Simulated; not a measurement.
# CH₃Cl₂F₂MoN: single points with varied inputs, part 2 of 2

Gaussian basis; the settings change from run to run.

**6. rPW86-PBE/cc-pVTZ-DK**

The input, in.yaml:

```yaml
crystal:
  periodic: [false, false, false]
  atoms:
    - {symbol: C, position_ang: [0.373923, -1.725850, 0.043861]}
    - {symbol: N, position_ang: [0.034605, -0.360365, -0.061580]}
    - {symbol: Mo, position_ang: [-0.321505, 1.270824, -0.114962]}
    - {symbol: F, position_ang: [-2.143522, 1.354505, -0.471363]}
    - {symbol: F, position_ang: [-0.130412, 1.746938, -1.901183]}
    - {symbol: Cl, position_ang: [-0.860284, 1.695024, 2.068475]}
    - {symbol: Cl, position_ang: [1.741626, 2.202629, 0.220939]}
    - {symbol: H, position_ang: [1.461808, -1.832845, 0.001389]}
    - {symbol: H, position_ang: [0.006568, -2.117684, 0.996860]}
    - {symbol: H, position_ang: [-0.079808, -2.284377, -0.779336]}
basis:
  gaussian: {orbitals: cc-pVTZ-DK}
hamiltonian: {xc: {name: rPW86-PBE}}
output: {forces: true}
```

Started as:

```console
$ dft run in.yaml --threads 4 --pin off --events-out ev --progress --plain --max-ram 11315MiB
```

Standard output (excerpt; [...] marks lines left out):

```text
Functional definition: rPW86-PBE
  name "rPW86-PBE"
  cite "Murray, Lee & Langreth, J. Chem. Theory Comput. 5, 2754 (2009) doi:10.1021/ct900365q"
  cite "Perdew, Burke & Ernzerhof, Phys. Rev. Lett. 77, 3865 (1996) doi:10.1103/PhysRevLett.77.3865"
  parent pbe
[...]
1971 factors; their error is unknown
[...]
mean field -143380.39845802 eV, -5269.1324566075 hartree, gradient 1.5e-5 eV, S^2 0.000000; 0 other end points of the search recorded, 0 dependent functions left out
[...]
reference -143380.39862832 eV, -5269.1324628660 hartree; 55, 55 occupied and 252, 252 virtual orbitals, 1971 factors
Total energy: -143380.39862832 eV, -5269.1324628660 hartree
Relativity: scalar
Atom 0 at     0.373923    -1.725850     0.043861 Å, force     0.066489    -0.291662     0.011717 eV/Å
Atom 1 at     0.034605    -0.360365    -0.061580 Å, force     0.313642    -1.565201     0.013999 eV/Å
Atom 2 at    -0.321505     1.270824    -0.114962 Å, force     0.077608     1.216799     0.440885 eV/Å
Atom 3 at    -2.143522     1.354505    -0.471363 Å, force    -1.157979     0.066246    -0.241596 eV/Å
Atom 4 at    -0.130412     1.746938    -1.901183 Å, force     0.104475     0.312367    -1.137477 eV/Å
Atom 5 at    -0.860284     1.695024     2.068475 Å, force    -0.223577     0.171228     0.791229 eV/Å
Atom 6 at     1.741626     2.202629     0.220939 Å, force     0.751180     0.361074     0.098688 eV/Å
Atom 7 at     1.461808    -1.832845     0.001389 Å, force     0.103782    -0.070559     0.000347 eV/Å
Atom 8 at     0.006568    -2.117684     0.996860 Å, force    -0.015166    -0.094046     0.082136 eV/Å
Atom 9 at    -0.079808    -2.284377    -0.779336 Å, force    -0.020454    -0.106247    -0.059927 eV/Å
Dipole moment:     0.210597    -0.872043     0.057724 e Å
```

Run time: 16 s. Hardware: 4 threads of Arm Neoverse V2, shared host; peak memory 0.76 GiB.

Largest force 1.596 eV/Å, dipole 4.32 D.

**7. RPA/ANO-RCC-VTZP**

Options: atoms shaken by 0.15 Å, high accuracy.

The input, in.yaml:

```yaml
crystal:
  periodic: [false, false, false]
  atoms:
    - {symbol: C, position_ang: [0.440191, -1.675332, 0.002104]}
    - {symbol: N, position_ang: [-0.036330, -0.243374, -0.084045]}
    - {symbol: Mo, position_ang: [-0.283374, 1.228129, -0.310452]}
    - {symbol: F, position_ang: [-2.241198, 1.612439, -0.409246]}
    - {symbol: F, position_ang: [0.045466, 1.737872, -1.799118]}
    - {symbol: Cl, position_ang: [-0.663085, 1.840548, 2.335380]}
    - {symbol: Cl, position_ang: [1.529076, 2.499543, 0.305815]}
    - {symbol: H, position_ang: [1.479685, -1.771248, 0.364943]}
    - {symbol: H, position_ang: [-0.018799, -2.099063, 0.852276]}
    - {symbol: H, position_ang: [0.104431, -2.521210, -0.803804]}
basis:
  gaussian: {orbitals: ANO-RCC-VTZP}
hamiltonian: {xc: {name: r2SCAN}}
correlation: {method: rpa}
accuracy: high
```

Launched as before.

Standard output (excerpt; [...] marks lines left out):

```text
Functional definition: r2SCAN
  name "r2SCAN"
  cite "Furness, Kaplan, Ning, Perdew & Sun, J. Phys. Chem. Lett. 11, 8208 (2020) doi:10.1021/acs.jpclett.0c02405"
  cite "Furness, Kaplan, Ning, Perdew & Sun, J. Phys. Chem. Lett. 11, 9248 (2020) doi:10.1021/acs.jpclett.0c03077"
  parent r2scan
[...]
5709 factors; integrals over basis functions are off by at most 4.7e-9 eV
[...]
mean field -143302.39917714 eV, -5266.2660359051 hartree, gradient 3.4e-8 eV, S^2 0.000000; 4 other end points of the search recorded, 0 dependent functions left out
28 core orbitals not correlated: weight in the atoms' cores, before any rotation towards them, 1.000 or more for the frozen orbitals, at most 0.000 for the correlated occupied ones
reference -143162.75829040 eV, -5261.1343279693 hartree; 27, 27 occupied and 243, 243 virtual orbitals, 5709 factors
Total energy: -143236.36454893 eV, -5263.8393080782 hartree
Relativity: scalar
```

Wall time 5.8 min (4 threads of Arm Neoverse V2, shared host); peak memory 4.3 GiB.

**8. BLYP/ANO-RCC-VTZP**

Options: atoms shaken by 0.15 Å.

The input, in.yaml:

```yaml
crystal:
  periodic: [false, false, false]
  atoms:
    - {symbol: C, position_ang: [0.146762, -2.000493, 0.205699]}
    - {symbol: N, position_ang: [0.038941, -0.193281, 0.135734]}
    - {symbol: Mo, position_ang: [-0.266858, 1.196908, 0.088342]}
    - {symbol: F, position_ang: [-2.217969, 1.230029, -0.124790]}
    - {symbol: F, position_ang: [-0.165453, 1.795470, -2.010596]}
    - {symbol: Cl, position_ang: [-1.003636, 1.835178, 2.323944]}
    - {symbol: Cl, position_ang: [1.875642, 1.941162, 0.080645]}
    - {symbol: H, position_ang: [1.542818, -1.811442, -0.042029]}
    - {symbol: H, position_ang: [0.122945, -1.921715, 1.089138]}
    - {symbol: H, position_ang: [-0.042577, -2.343931, -0.938077]}
basis:
  gaussian: {orbitals: ANO-RCC-VTZP}
hamiltonian: {xc: {name: BLYP}}
output: {forces: true}
```

Launched as before.

Standard output (excerpt; [...] marks lines left out):

```text
Functional definition: BLYP
  name "BLYP"
  cite "Becke, Phys. Rev. A 38, 3098 (1988) doi:10.1103/PhysRevA.38.3098"
  cite "Lee, Yang & Parr, Phys. Rev. B 37, 785 (1988) doi:10.1103/PhysRevB.37.785"
[...]
2304 factors; their error is unknown
[...]
mean field -143307.54656662 eV, -5266.4551989794 hartree, gradient 3.8e-5 eV, S^2 0.000000; 0 other end points of the search recorded, 0 dependent functions left out
[...]
reference -143307.54702013 eV, -5266.4552156457 hartree; 55, 55 occupied and 243, 243 virtual orbitals, 2304 factors
Total energy: -143307.54702013 eV, -5266.4552156457 hartree
Relativity: scalar
Atom 0 at     0.146762    -2.000493     0.205699 Å, force     6.398175     3.370869   -16.480220 eV/Å
Atom 1 at     0.038941    -0.193281     0.135734 Å, force     4.160334   -26.124880     0.475433 eV/Å
Atom 2 at    -0.266858     1.196908     0.088342 Å, force    -7.058261    25.355677    -2.691752 eV/Å
Atom 3 at    -2.217969     1.230029    -0.124790 Å, force     0.915650    -0.259592    -0.598870 eV/Å
Atom 4 at    -0.165453     1.795470    -2.010596 Å, force    -0.406765    -1.020819     2.520570 eV/Å
Atom 5 at    -1.003636     1.835178     2.323944 Å, force     0.934274    -0.348607    -0.509834 eV/Å
Atom 6 at     1.875642     1.941162     0.080645 Å, force     0.933659     0.492230     0.416591 eV/Å
Atom 7 at     1.542818    -1.811442    -0.042029 Å, force    -3.583374    -0.984693     0.986017 eV/Å
Atom 8 at     0.122945    -1.921715     1.089138 Å, force    -1.524159    -0.815994    12.398949 eV/Å
Atom 9 at    -0.042577    -2.343931    -0.938077 Å, force    -0.769533     0.335808     3.483116 eV/Å
Dipole moment:     0.534536    -1.529461     0.253590 e Å
```

Wall time 17 s (4 threads of Arm Neoverse V2, shared host); peak memory 0.93 GiB.

Largest force 26.458 eV/Å, dipole 7.88 D.

**9. PBEsol/def2-SVP**

Set apart from the defaults: a point charge of 1.00 e beside it, relativity set to scalar.

The input, in.yaml:

```yaml
crystal:
  periodic: [false, false, false]
  atoms:
    - {symbol: C, position_ang: [0.373923, -1.725850, 0.043861]}
    - {symbol: N, position_ang: [0.034605, -0.360365, -0.061580]}
    - {symbol: Mo, position_ang: [-0.321505, 1.270824, -0.114962]}
    - {symbol: F, position_ang: [-2.143522, 1.354505, -0.471363]}
    - {symbol: F, position_ang: [-0.130412, 1.746938, -1.901183]}
    - {symbol: Cl, position_ang: [-0.860284, 1.695024, 2.068475]}
    - {symbol: Cl, position_ang: [1.741626, 2.202629, 0.220939]}
    - {symbol: H, position_ang: [1.461808, -1.832845, 0.001389]}
    - {symbol: H, position_ang: [0.006568, -2.117684, 0.996860]}
    - {symbol: H, position_ang: [-0.079808, -2.284377, -0.779336]}
basis:
  gaussian: {orbitals: def2-SVP, point_charges: [{charge: 1.00, position_ang: [4.908, 0.893, -0.775]}]}
hamiltonian: {xc: {name: PBEsol}, pseudopotentials: {relativity: scalar}}
output: {forces: true}
```

The command is unchanged.

Standard output (excerpt; [...] marks lines left out):

```text
Functional definition: PBEsol
  name "PBEsol"
  cite "Perdew et al., Phys. Rev. Lett. 100, 136406 (2008) doi:10.1103/PhysRevLett.100.136406"
  cite "Perdew, Burke & Ernzerhof, Phys. Rev. Lett. 77, 3865 (1996) doi:10.1103/PhysRevLett.77.3865"
  parent pbesol
[...]
1493 factors; their error is unknown
[...]
mean field -34892.82749672 eV, -1282.2877592967 hartree, gradient 3.1e-5 eV, S^2 0.000000; 0 other end points of the search recorded, 0 dependent functions left out
[...]
reference -34892.82756884 eV, -1282.2877619468 hartree; 41, 41 occupied and 97, 97 virtual orbitals, 1493 factors
Total energy: -34892.82756884 eV, -1282.2877619468 hartree
Relativity: scalar
Atom 0 at     0.373923    -1.725850     0.043861 Å, force    -0.308544     0.724190    -0.063178 eV/Å
Atom 1 at     0.034605    -0.360365    -0.061580 Å, force     0.416098    -1.143679    -0.001602 eV/Å
Atom 2 at    -0.321505     1.270824    -0.114962 Å, force    -1.602495     0.998037     0.060480 eV/Å
Atom 3 at    -2.143522     1.354505    -0.471363 Å, force     0.199334    -0.102664    -0.008292 eV/Å
Atom 4 at    -0.130412     1.746938    -1.901183 Å, force     0.200904     0.017114    -0.127875 eV/Å
Atom 5 at    -0.860284     1.695024     2.068475 Å, force     0.135125    -0.002781    -0.020743 eV/Å
Atom 6 at     1.741626     2.202629     0.220939 Å, force     0.972320     0.208816     0.037735 eV/Å
Atom 7 at     1.461808    -1.832845     0.001389 Å, force     0.623879    -0.152082    -0.006224 eV/Å
Atom 8 at     0.006568    -2.117684     0.996860 Å, force    -0.199872    -0.300803     0.558734 eV/Å
Atom 9 at    -0.079808    -2.284377    -0.779336 Å, force    -0.257468    -0.397716    -0.469334 eV/Å
Dipole moment:    -0.223101    -0.915179     0.171740 e Å
```

It took 2 s on 4 threads of Arm Neoverse V2, shared host.

Largest force 1.889 eV/Å, dipole 4.60 D.

**10. All runs side by side**

```
               level  charge  multiplicity               geometry  functions  energy (eV)     time
       HF/cc-pVTZ-DK       0             1                relaxed        307  -143168.797     58 s
CAM-B3LYP/def2-mTZVP       1             2                 shaken        162   -34902.545     30 s
  B3LYP5/def2-mTZVPP       0             1                 scaled        193   -34901.729     27 s
    BLYP/def2-mTZVPP       0             1                relaxed        193   -34919.172    3.4 s
rPW86-PBE/cc-pVTZ-DK       0             1                relaxed        307  -143380.399     16 s
    RPA/ANO-RCC-VTZP       0             1                 shaken        298  -143236.365  5.8 min
   BLYP/ANO-RCC-VTZP       0             1                 shaken        298  -143307.547     17 s
     PBEsol/def2-SVP       0             1  relaxed, point charge        138   -34892.828      2 s
```

**11. Results**

This closing draws on all 2 parts.

| quantity | value |
| --- | --- |
| runs | 8 |
| quickest | PBEsol/def2-SVP, 2 s |
| slowest | RPA/ANO-RCC-VTZP, 5.8 min |
| spread of total energies, same state and geometry | 108461.2 eV |
| dipole, same state and geometry | 4.32 to 5.16 D |

In words: RPA/ANO-RCC-VTZP took 174 times as long as PBEsol/def2-SVP. The jobs differ in tasks and options as well as level. Total energies at one charge and spin differ by 108461 eV between levels, so only differences within one level mean anything. Some of these runs are scalar-relativistic and others not, which shifts the totals of all-electron atoms past neon by several eV an atom and more; core potentials, where a basis has them, take the core out of the total altogether. At the PBE0-D4/def2-TZVP geometry and in the same state, the sound runs without point charges leave forces up to 3.34 eV/Å (HF/cc-pVTZ-DK), against 26.5 eV/Å where the atoms were moved. At that geometry and state the dipole changes by 20 % between the lowest and highest value.
